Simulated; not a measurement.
**Cs (Im-3m): SCF with some post-processing from a Python script**

Wanted for Cs (Im-3m): an SCF with some post-processing.

Computed with the Python package of the program. Level of theory: DFT r2SCAN, plane waves, PAW.

**1. The system**

It takes space group Im-3m (No. 229, cubic). The conventional cell has a = 6.067 Å, b = 6.067 Å, c = 6.067 Å, α = 90.00°, β = 90.00°, γ = 90.00°.

POSCAR_cs, read by the script:

```text
Cs
1.0
  -3.03350000    3.03350000    3.03350000
   3.03350000   -3.03350000    3.03350000
   3.03350000    3.03350000   -3.03350000
Cs
1
Direct
   0.00000000    0.00000000    0.00000000
```

**2. The script**

File analyse_cs.py:

```python
import logging
import sys

import dft as az
from ase import Atoms
from ase.data import atomic_numbers
from ase.io import write
from ase.io import read
import numpy as np
from pymatgen.analysis.ewald import EwaldSummation
from pymatgen.core import Structure
import spglib

logging.basicConfig(stream=sys.stdout, format="%(levelname)s:%(name)s:%(message)s")
log = logging.getLogger("run")
log.setLevel(logging.INFO)

XC = "r2SCAN"
KGRID = (5, 5, 5)
FILLING = "fermi_dirac"


def main() -> None:
    atoms = read("POSCAR_cs", format="vasp")
    crystal = az.Crystal.from_ase(atoms)

    model = crystal.calculation()
    model = model.functional(XC)
    model = model.kpoints(*KGRID)
    model = model.occupations(FILLING, width=100 * az.meV)
    model = model.compute(density_of_states={"energy_step": 0.1, "method": "smearing", "broadening_width": 0.15})
    model = model.xc_energy_on_converged_density(["rpbe", "pbesol", "lda"])
    planned = model.session().plan(threads=1)
    facts = planned.describe()
    print("plan:", facts["n_bands"], "bands,", len(facts["kpoints_frac"]), "k-points, plane waves", facts["n_pw_range"], "grid", facts["fft_dense"])
    res = planned.execute()
    report = res.report

    energy = report["free_energy_ev"]
    log.info("Cs: {:.6f} eV = {:.6f} Ry = {:.6f} Ha".format(energy, energy / 13.605693, energy / 27.211386))
    log.info("Fermi level {:.4f} eV, {} k-points, {} symmetry operations".format(report["fermi_energy_ev"], report["n_kpoints"], report["n_symmetry_ops"]))

    log.info("other functionals on this density (not self-consistent, eV)")
    for entry in report.get("xc_energy_on_converged_density", []):
        print(entry["functional"], {k: round(v, 3) for k, v in entry.items() if isinstance(v, float)})

    image = Atoms([s.symbol for s in res.lattice.sites], positions=[s.position_ang for s in res.lattice.sites], cell=res.lattice.cell_ang, pbc=True)
    write("final.extxyz", image)

    spg_cell = (res.lattice.cell_ang, [s.position_frac for s in res.lattice.sites], [atomic_numbers[s.symbol] for s in res.lattice.sites])
    for tolerance in (1e-5, 1e-3, 1e-1):
        log.info(f"symprec {tolerance:g} A: {spglib.get_spacegroup(spg_cell, symprec=tolerance)}")
    print("operations used by the run:", report["n_symmetry_ops"])

    final = Structure(res.lattice.cell_ang, [s.symbol for s in res.lattice.sites], [s.position_frac for s in res.lattice.sites])
    distances = np.array([n.nn_distance for shell in final.get_all_neighbors(5.0) for n in shell])
    values, counts = np.unique(distances.round(2), return_counts=True)
    log.info("distance (A)  neighbours per atom")
    for value, count in list(zip(values, counts))[:14]:
        log.info(f"{value:10.2f} {count / len(final):10.2f}")

    dos = res.density_of_states()
    energy = np.asarray(dos.energies_ev) - dos.fermi_ev
    states, count = np.asarray(dos.spin_summed_g_bin_mean_per_ev), np.asarray(dos.spin_summed_integrated)
    g_fermi = float(np.interp(0.0, energy, states))
    log.info(f"g(E_F) = {g_fermi:.3f} states/eV per cell")
    gamma = np.pi ** 2 / 3 * 8.617333e-5 ** 2 * g_fermi * 96485.33e3 / len(res.lattice.sites)
    log.info(f"bare Sommerfeld coefficient {gamma:.2f} mJ/(mol of atoms K^2)")
    for low, high in ((-10, -6), (-6, -3), (-3, 0), (0, 3)):
        log.info(f"states between {low} and {high} eV: {np.interp(high, energy, count) - np.interp(low, energy, count):.3f}")

    ions = final.copy()
    ions.add_oxidation_state_by_site([report["n_electrons"] / len(ions)] * len(ions))
    log.info(f"Ewald sum by pymatgen {EwaldSummation(ions).total_energy:.4f} eV, by the run {report['components']['e_ewald']:.4f} eV")


if __name__ == "__main__":
    main()
```

**3. What the engine is handed**

The engine receives this input:

```yaml
crystal:
  lattice:
    - [-3.0335, 3.0335, 3.0335]
    - [3.0335, -3.0335, 3.0335]
    - [3.0335, 3.0335, -3.0335]
  atoms:
    - { symbol: Cs, position: [0.0, 0.0, 0.0] }
kpoints:
  mp_grid:
    grid: [5, 5, 5]
hamiltonian:
  xc: r2scan
scf:
  occupations:
    method: fermi_dirac
    width: 0.1
output:
  dos:
    de: 0.1
    method:
      smearing:
        sigma: 0.15
  xc_energy_on_converged_density: [rpbe, pbesol, lda]
```

**4. Launch**

Started as:

```bash
> python analyse_cs.py
```

Log:

```text
DeckWarning: basis.ecutwfc = 500 eV, auto-derived from the records' recommended cutoffs: set by Cs (their level for a meta-GGA)
plan: 9 bands, 10 k-points, plane waves [2807, 2899] grid [40, 40, 40]
INFO:run:Cs: -5685.943886 eV = -417.909171 Ry = -208.954586 Ha
INFO:run:Fermi level 2.4613 eV, 10 k-points, 48 symmetry operations
INFO:run:other functionals on this density (not self-consistent, eV)
rpbe {'e_xc_with_core_ev': -5248.854}
pbesol {'e_xc_with_core_ev': -5154.217}
lda {'e_xc_with_core_ev': -5073.221}
INFO:run:symprec 1e-05 A: Im-3m (229)
INFO:run:symprec 0.001 A: Im-3m (229)
INFO:run:symprec 0.1 A: Im-3m (229)
operations used by the run: 48
INFO:run:distance (A)  neighbours per atom
INFO:run:g(E_F) = 1.102 states/eV per cell
INFO:run:bare Sommerfeld coefficient 2.60 mJ/(mol of atoms K^2)
INFO:run:states between -10 and -6 eV: 0.000
INFO:run:states between -6 and -3 eV: 0.000
INFO:run:states between -3 and 0 eV: 0.982
INFO:run:states between 0 and 3 eV: 5.604
INFO:run:Ewald sum by pymatgen -349.8185 eV, by the run -349.8185 eV
```

(Warnings from the package without file and line.)

Wall time 4 s (1 thread of Arm Neoverse V1, shared host); peak memory 0.6 GiB.

final.extxyz, as written:

```xyz
1
Lattice="-3.0335 3.0335 3.0335 3.0335 -3.0335 3.0335 3.0335 3.0335 -3.0335" Properties=species:S:1:pos:R:3 pbc="T T T"
Cs       0.00000000       0.00000000       0.00000000
```

Lines on the test bed's own set-up are left out of the output.

**5. The run's own record**

From the engine's report, whether the script printed it or not:

```csv
item,value
SCF cycles in all,6
k-points solved,10
plane waves,2899
bands,9
valence electrons,9
free energy (eV),-5685.94389
Fermi level (eV),2.461
```

**6. The density of states that the run wrote**

From dos.tsv among the run's results, states per cell in windows of 2 eV from the Fermi level (on a coarse mesh the curve is spiky, and it ends where the bands solved end):

```csv
from,to,states
-10,-8,0.00
-8,-6,0.00
-6,-4,0.00
-4,-2,0.00
-2,0,0.99
0,2,3.95
2,4,4.40
4,6,0.66
```

**7. Results**

| quantity | value |
| --- | --- |
| free energy | -5685.9439 eV |
| gap on the mesh | none |

Filled and empty levels meet on the mesh: no gap at this level. Caveats:
- An absolute Fermi energy rests on an arbitrary zero of the periodic potential and has no direct meaning.
- The computed bands are complete only to about 3.0 eV above the Fermi level; beyond that the density of states is undercounted.
